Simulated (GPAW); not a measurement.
Crystal: NbRu3C.

```xyz
5
Lattice="4.0651 0.0000 0.0000 0.0000 4.0651 0.0000 0.0000 0.0000 4.0651" Properties=species:S:1:pos:R:3 pbc="T T T"
Ru    2.0326    2.0326    0.0000
Ru    2.0326    0.0000    2.0326
Ru    0.0000    2.0326    2.0326
Nb    0.0000    0.0000    0.0000
C     2.0326    2.0326    2.0326
```

The cell comes from a database or a generator and needn't be the stable form of this composition.

| Quantity | Value |
| --- | --- |
| Program | GPAW 26.7.0 |
| Task | relaxation of cell and atoms |
| Functional | PBEsol |
| Dispersion | D3(BJ) |
| Potentials or basis | PAW data sets generated in the run's folder for this functional |
| Cutoff | 800 eV |
| Basis | pw |
| k mesh | 5 × 5 × 5 |
| Occupations | fermi-dirac, width 0.05 eV |
| Spin | no spin polarisation |

At the start: pressure -17.9 GPa; volume 13.44 Å³/atom.

Question: Where does the relaxation end?

Answer: Over 4 steps the energy falls by 49.1 meV/atom and the volume is 12.61 Å³/atom (-6.2 %); space group Pm-3m (No. 221, to 0.05 Å).

Step by step:
```
step  energy change (eV)  largest force (eV/Å)  pressure (GPa)  volume (Å³)
   1              0.0000                0.0000          -17.92        67.18
   2             -0.0875                0.0000          -14.74        66.32
   3             -0.2442                0.0000            1.46        62.73
   4             -0.2456                0.0000           -0.09        63.03
```

Final structure:
```
CELL_PARAMETERS angstrom
3.97973 0.00000 0.00000
0.00000 3.97973 0.00000
0.00000 0.00000 3.97973
ATOMIC_POSITIONS crystal
Ru 0.50000 0.50000 0.00000
Ru 0.50000 0.00000 0.50000
Ru 0.00000 0.50000 0.50000
Nb 0.00000 0.00000 0.00000
C 0.50000 0.50000 0.50000
```

Caveat: the real-space grid changes only in steps as the cell moves; pairwise dispersion overbinds metals, which lowers pressure and volume.

Cost: the PBEsol+D3(BJ) cell relaxation behind this (5 atoms in its input) took 70 s (wall time) on one thread of AMD EPYC 9R45 (Zen 5). The host was shared, so the time is rough.
